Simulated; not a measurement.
# C2H6InO radical: single points with varied inputs

Aim: run C2H6InO radical under a spread of inputs, and see what each costs and gives.

Computed with an electronic-structure code, Gaussian basis. Level: the settings change from run to run.

## Step 1: The molecule

An earlier PBE0-D4 in a triple-zeta def2 set relaxation fixed the geometry. In takes a core potential in def2 sets; no spin-orbit term is included.

SMILES `C[O][In][CH3]`, 10 atoms, charge 0, spin multiplicity 2.

Atoms are counted from 1 here; the program's logs count them from 0.

Bond lengths: C1–O2 1.394 Å, C1–H5 1.099 Å, C1–H6 1.098 Å, C1–H7 1.099 Å, O2–In3 2.012 Å, In3–C4 2.206 Å, C4–H8 1.090 Å, C4–H9 1.089 Å, C4–H10 1.090 Å. Angles: O2–C1–H5 113.2°, O2–C1–H6 109.2°, O2–C1–H7 112.4°, H5–C1–H6 107.1°, H5–C1–H7 107.4°, H6–C1–H7 107.2°, C1–O2–In3 129.8°, O2–In3–C4 108.7°, In3–C4–H8 105.8°, In3–C4–H9 109.8°, In3–C4–H10 108.4°, H8–C4–H9 111.4°, H8–C4–H10 110.9°, H9–C4–H10 110.3°.

## Step 2: SVWN5/def2-SVP

Options: charge +1, multiplicity 1, the search for lower states set to full.

File in.yaml:

```yaml
crystal:
  periodic: [false, false, false]
  atoms:
    - {symbol: C, position_ang: [-1.215161, 1.750877, 0.897288]}
    - {symbol: O, position_ang: [-0.466686, 0.615130, 0.592541]}
    - {symbol: In, position_ang: [0.305433, 0.014852, -1.166003]}
    - {symbol: C, position_ang: [1.308280, -1.928155, -0.873602]}
    - {symbol: H, position_ang: [-0.789081, 2.675054, 0.481156]}
    - {symbol: H, position_ang: [-1.254555, 1.875621, 1.986968]}
    - {symbol: H, position_ang: [-2.252304, 1.677059, 0.540340]}
    - {symbol: H, position_ang: [1.392322, -2.060340, 0.205302]}
    - {symbol: H, position_ang: [2.286895, -1.913945, -1.350145]}
    - {symbol: H, position_ang: [0.684857, -2.706165, -1.313855]}
basis:
  gaussian: {orbitals: def2-SVP}
total_charge: 1
hamiltonian: {xc: {name: SVWN5}}
scf: {lower_state_search: full}
output: {forces: true}
```

Launch:

```console
$ dft run in.yaml --threads 4 --pin off --events-out ev --progress --plain --max-ram 10444MiB
```

The log of the run (excerpt; [...] marks lines left out):

```text
Functional definition: SVWN5
  name "SVWN5"
  cite "Dirac, Proc. Camb. Phil. Soc. 26, 376 (1930) doi:10.1017/S0305004100016108"
  cite "Slater, Phys. Rev. 81, 385 (1951) doi:10.1103/PhysRev.81.385"
  cite "Vosko, Wilk & Nusair, Can. J. Phys. 58, 1200 (1980) doi:10.1139/p80-159"
[...]
1123 factors; their error is unknown
[...]
mean field -9337.43020314 eV, -343.1442308279 hartree, gradient 5.1e-5 eV, S^2 0.000000; 1 other end points of the search recorded, 0 dependent functions left out
[...]
reference -9337.43024645 eV, -343.1442324196 hartree; 23, 23 occupied and 75, 75 virtual orbitals, 1123 factors
Total energy: -9337.43024645 eV, -343.1442324196 hartree
Atom 0 at    -1.215161     1.750877     0.897288 Å, force    -0.036734    -0.309431    -0.363848 eV/Å
Atom 1 at    -0.466686     0.615130     0.592541 Å, force     0.012196     0.640615    -1.081157 eV/Å
Atom 2 at     0.305433     0.014852    -1.166003 Å, force     0.187192    -1.084734     1.493548 eV/Å
Atom 3 at     1.308280    -1.928155    -0.873602 Å, force     0.043752     0.221869    -0.711285 eV/Å
Atom 4 at    -0.789081     2.675054     0.481156 Å, force     0.308935     0.410984     0.023349 eV/Å
Atom 5 at    -1.254555     1.875621     1.986968 Å, force     0.106683    -0.044148     0.662833 eV/Å
Atom 6 at    -2.252304     1.677059     0.540340 Å, force    -0.478288    -0.127603    -0.054183 eV/Å
Atom 7 at     1.392322    -2.060340     0.205302 Å, force    -0.168012     0.404547     0.780392 eV/Å
Atom 8 at     2.286895    -1.913945    -1.350145 Å, force     0.578970     0.177381    -0.365134 eV/Å
Atom 9 at     0.684857    -2.706165    -1.313855 Å, force    -0.554694    -0.289481    -0.384517 eV/Å
Dipole moment:     0.101254    -0.020777    -0.343634 e Å
```

Run time: 0.75 s. Hardware: 4 threads of Intel Xeon Platinum 8488C, shared host.

Largest force 1.855 eV/Å.

## Step 3: LC-wPBE/x2c-TZVPPall

Changes to in.yaml since step 2:

```diff
@@ -14,6 +14,5 @@
 basis:
-  gaussian: {orbitals: def2-SVP}
-total_charge: 1
-hamiltonian: {xc: {name: SVWN5}}
-scf: {lower_state_search: full}
+  gaussian: {orbitals: x2c-TZVPPall}
+magnetization: {spin_polarized: true, initial_magnetization: 1}
+hamiltonian: {xc: {name: LC-wPBE}}
 output: {forces: true}
```

Same command.

The log of the run (excerpt; [...] marks lines left out):

```text
Functional definition: LC-wPBE
  name "LC-wPBE"
  cite "Vydrov & Scuseria, J. Chem. Phys. 125, 234109 (2006) doi:10.1063/1.2409292"
  cite "Heyd & Scuseria, J. Chem. Phys. 120, 7274 (2004) doi:10.1063/1.1668634"
  cite "Ernzerhof & Perdew, J. Chem. Phys. 109, 3313 (1998) doi:10.1063/1.476928"
  cite "Perdew, Burke & Ernzerhof, Phys. Rev. Lett. 77, 3865 (1996) doi:10.1103/PhysRevLett.77.3865"
  parent pbe
[...]
1418 factors; their error is unknown
402 factors; integrals over basis functions are off by at most 5.1e-5 eV
[...]
mean field -164239.05845659 eV, -6035.6740730476 hartree, gradient 4.3e-5 eV, S^2 0.760542; 0 other end points of the search recorded, 0 dependent functions left out
[...]
reference -164239.05845660 eV, -6035.6740730479 hartree; 38, 37 occupied and 199, 200 virtual orbitals, 1418 factors
Total energy: -164239.05845660 eV, -6035.6740730479 hartree
Relativity: scalar
Atom 0 at    -1.215161     1.750877     0.897288 Å, force    -0.082498     0.132869     0.060308 eV/Å
Atom 1 at    -0.466686     0.615130     0.592541 Å, force     0.140536    -0.123991    -0.314553 eV/Å
Atom 2 at     0.305433     0.014852    -1.166003 Å, force     0.061402    -0.284073     0.391216 eV/Å
Atom 3 at     1.308280    -1.928155    -0.873602 Å, force    -0.222526     0.443737    -0.087972 eV/Å
Atom 4 at    -0.789081     2.675054     0.481156 Å, force    -0.025944    -0.083719     0.022478 eV/Å
Atom 5 at    -1.254555     1.875621     1.986968 Å, force    -0.000056    -0.007823    -0.101267 eV/Å
Atom 6 at    -2.252304     1.677059     0.540340 Å, force     0.092745    -0.006150     0.025339 eV/Å
Atom 7 at     1.392322    -2.060340     0.205302 Å, force     0.014123    -0.039142    -0.096503 eV/Å
Atom 8 at     2.286895    -1.913945    -1.350145 Å, force    -0.058992    -0.050955     0.050246 eV/Å
Atom 9 at     0.684857    -2.706165    -1.313855 Å, force     0.081210     0.019247     0.050707 eV/Å
Dipole moment:     0.088858    -0.014690    -0.361182 e Å
```

Run time: 4.7 s. Hardware: 4 threads of Intel Xeon Platinum 8488C, shared host; peak memory 0.55 GiB.

Largest force 0.504 eV/Å, dipole 1.79 D, ⟨S²⟩ 0.761.

## Step 4: wB97X-V/def2-TZVPD

Options: restricted open-shell orbitals.

Changes to in.yaml since step 3:

```diff
@@ -14,5 +14,4 @@
 basis:
-  gaussian: {orbitals: x2c-TZVPPall}
-magnetization: {spin_polarized: true, initial_magnetization: 1}
-hamiltonian: {xc: {name: LC-wPBE}}
-output: {forces: true}
+  gaussian: {orbitals: def2-TZVPD}
+magnetization: {spin_polarized: false, initial_magnetization: 1}
+hamiltonian: {xc: {name: wB97X-V}}
```

Launched as before.

The log of the run (excerpt; [...] marks lines left out):

```text
Functional definition: wB97X-V
  name "wB97X-V"
  cite "Mardirossian & Head-Gordon, Phys. Chem. Chem. Phys. 16, 9904 (2014) doi:10.1039/C3CP54374A"
  cite "Becke, J. Chem. Phys. 107, 8554 (1997) doi:10.1063/1.475007"
  cite "Vydrov & Van Voorhis, J. Chem. Phys. 133, 244103 (2010) doi:10.1063/1.3521275"
[...]
      + integral(e_c_pw_opposite_spin*poly(b97_u_opposite, cos0, cos1)) + vv10(b, c)
1331 factors; their error is unknown
492 factors; integrals over basis functions are off by at most 1.8e-5 eV
[...]
mean field -9391.80820697 eV, -345.1425856099 hartree, gradient 2.6e-5 eV, S^2 0.750000; 0 other end points of the search recorded, 0 dependent functions left out
reference -9391.80820622 eV, -345.1425855823 hartree; 24, 23 occupied and 200, 201 virtual orbitals, 1331 factors
Total energy: -9391.80820622 eV, -345.1425855823 hartree
```

Run time: 8 s. Hardware: 4 threads of Intel Xeon Platinum 8488C, shared host; peak memory 0.79 GiB.

## Step 5: rPW86-PBE/STO-3G

Set apart from the defaults: a grid of angular degree 47, D3(BJ) with three-body dispersion.

Changes to in.yaml since step 4:

```diff
@@ -14,4 +14,4 @@
 basis:
-  gaussian: {orbitals: def2-TZVPD}
-magnetization: {spin_polarized: false, initial_magnetization: 1}
-hamiltonian: {xc: {name: wB97X-V}}
+  gaussian: {orbitals: STO-3G, final_grid: {core_spheres: 20, valence_spheres: 16, degree: 47}}
+magnetization: {spin_polarized: true, initial_magnetization: 1}
+hamiltonian: {xc: {name: rPW86-PBE}, dispersion: d3bjatm}
```

The command is unchanged.

The log of the run:

```text
Functional definition: rPW86-PBE
  name "rPW86-PBE"
  cite "Murray, Lee & Langreth, J. Chem. Theory Comput. 5, 2754 (2009) doi:10.1021/ct900365q"
  cite "Perdew, Burke & Ernzerhof, Phys. Rev. Lett. 77, 3865 (1996) doi:10.1103/PhysRevLett.77.3865"
  parent pbe
  exchange = rpw86_x
  correlation = pbe_c
664 factors; integrals over basis functions are off by at most 4.4e-5 eV
mean field evaluation 1: about -158887.8025 eV, gradient 2.6e1 eV
mean field evaluation 2: about -158822.3151 eV, gradient 9.4e1 eV
mean field evaluation 4: about -158894.5516 eV, gradient 8.8e0 eV
mean field evaluation 8: about -158894.9916 eV, gradient 2.8e-1 eV
mean field evaluation 16: about -158894.9924 eV, gradient 6.8e-5 eV
mean field -158894.99235245 eV, -5839.2832660584 hartree, gradient 6.8e-5 eV, S^2 0.751595; 0 other end points of the search recorded, 0 dependent functions left out
reference -158894.99243650 eV, -5839.2832691473 hartree; 38, 37 occupied and 10, 11 virtual orbitals, 664 factors
Total energy: -158895.15738518 eV, -5839.2893308993 hartree
```

Run time: 1.1 s. Hardware: 4 threads of Intel Xeon Platinum 8488C, shared host.

⟨S²⟩ 0.752.

## Step 6: wB97M-V/def2-mTZVPP

Changes to in.yaml since step 5:

```diff
@@ -14,4 +14,5 @@
 basis:
-  gaussian: {orbitals: STO-3G, final_grid: {core_spheres: 20, valence_spheres: 16, degree: 47}}
+  gaussian: {orbitals: def2-mTZVPP}
 magnetization: {spin_polarized: true, initial_magnetization: 1}
-hamiltonian: {xc: {name: rPW86-PBE}, dispersion: d3bjatm}
+hamiltonian: {xc: {name: wB97M-V}}
+output: {forces: true}
```

The command is unchanged.

The log of the run:

```text
Functional definition: wB97M-V
  name "wB97M-V"
  cite "Mardirossian & Head-Gordon, J. Chem. Phys. 144, 214110 (2016) doi:10.1063/1.4952647"
  cite "Becke, J. Chem. Phys. 107, 8554 (1997) doi:10.1063/1.475007"
  cite "Vydrov & Van Voorhis, J. Chem. Phys. 133, 244103 (2010) doi:10.1063/1.3521275"
  # Of w^i u^j: cxij and so on, Table III.
  parameter omega = 0.3/bohr
  parameter cx = 0.15
  parameter cx01 = 1.007
  parameter cx10 = 0.259
  parameter css00 = 0.443
  parameter css04 = -1.437
  parameter css10 = -4.535
  parameter css20 = -3.390
  parameter css43 = 4.278
  parameter cos00 = 1.000
  parameter cos10 = 1.358
  parameter cos20 = 2.924
  parameter cos21 = -8.812
  parameter cos60 = -1.390
  parameter cos61 = 9.142
  parameter b = 6.0
  parameter c = 0.01
  gx(w, u) = 1 - cx + cx01*u + cx10*w
  gss(w, u) = css00 + css04*u^4 + css10*w + css20*w^2 + css43*w^4*u^3
  gos(w, u) = cos00 + cos10*w + (cos20 + cos21*u)*w^2 + (cos60 + cos61*u)*w^6
  exchange = spin_sum(e_x_unif_sr(omega)*gx(b97_w, b97_u_x)) + cx*exact_x_sr(omega) + exact_x_lr(omega)
  correlation = spin_sum(e_c_pw_mod_same_spin*gss(b97_w, b97_u_same))
      + integral(e_c_pw_mod_opposite_spin*gos(b97_w_opposite, b97_u_opposite)) + vv10(b, c)
1294 factors; integrals over basis functions are off by at most 1.3e-3 eV
309 factors; integrals over basis functions are off by at most 7.2e-6 eV
mean field evaluation 1: about -9382.2814 eV, gradient 4.3e1 eV
mean field evaluation 2: about -9372.8680 eV, gradient 6.7e1 eV
mean field evaluation 4: about -9389.9780 eV, gradient 3.0e0 eV
mean field evaluation 8: about -9390.0450 eV, gradient 3.0e-1 eV
mean field evaluation 16: about -9390.0479 eV, gradient 1.6e-3 eV
mean field -9390.04789970 eV, -345.0778955109 hartree, gradient 5.8e-5 eV, S^2 0.757612; 0 other end points of the search recorded, 0 dependent functions left out
the calculation of the forces begins
reference -9390.04795998 eV, -345.0778977261 hartree; 24, 23 occupied and 104, 105 virtual orbitals, 1294 factors
Total energy: -9390.04795998 eV, -345.0778977261 hartree
Atom 0 at    -1.215161     1.750877     0.897288 Å, force    -0.260222     0.394607     0.111447 eV/Å
Atom 1 at    -0.466686     0.615130     0.592541 Å, force     0.153128    -0.277511     0.052412 eV/Å
Atom 2 at     0.305433     0.014852    -1.166003 Å, force     0.064656    -0.058875    -0.132711 eV/Å
Atom 3 at     1.308280    -1.928155    -0.873602 Å, force    -0.052847     0.101051    -0.023486 eV/Å
Atom 4 at    -0.789081     2.675054     0.481156 Å, force    -0.011374    -0.054953     0.017845 eV/Å
Atom 5 at    -1.254555     1.875621     1.986968 Å, force     0.001022    -0.007400    -0.061028 eV/Å
Atom 6 at    -2.252304     1.677059     0.540340 Å, force     0.059139    -0.008133     0.017321 eV/Å
Atom 7 at     1.392322    -2.060340     0.205302 Å, force     0.018706    -0.039997    -0.039631 eV/Å
Atom 8 at     2.286895    -1.913945    -1.350145 Å, force    -0.020906    -0.040129     0.029876 eV/Å
Atom 9 at     0.684857    -2.706165    -1.313855 Å, force     0.048699    -0.008661     0.027956 eV/Å
Dipole moment:     0.084327    -0.015688    -0.337616 e Å
```

It took 6 s on 4 threads of Intel Xeon Platinum 8488C, shared host; peak memory 0.64 GiB.

Largest force 0.486 eV/Å, dipole 1.67 D, ⟨S²⟩ 0.758.

[end of part 1 of 2]
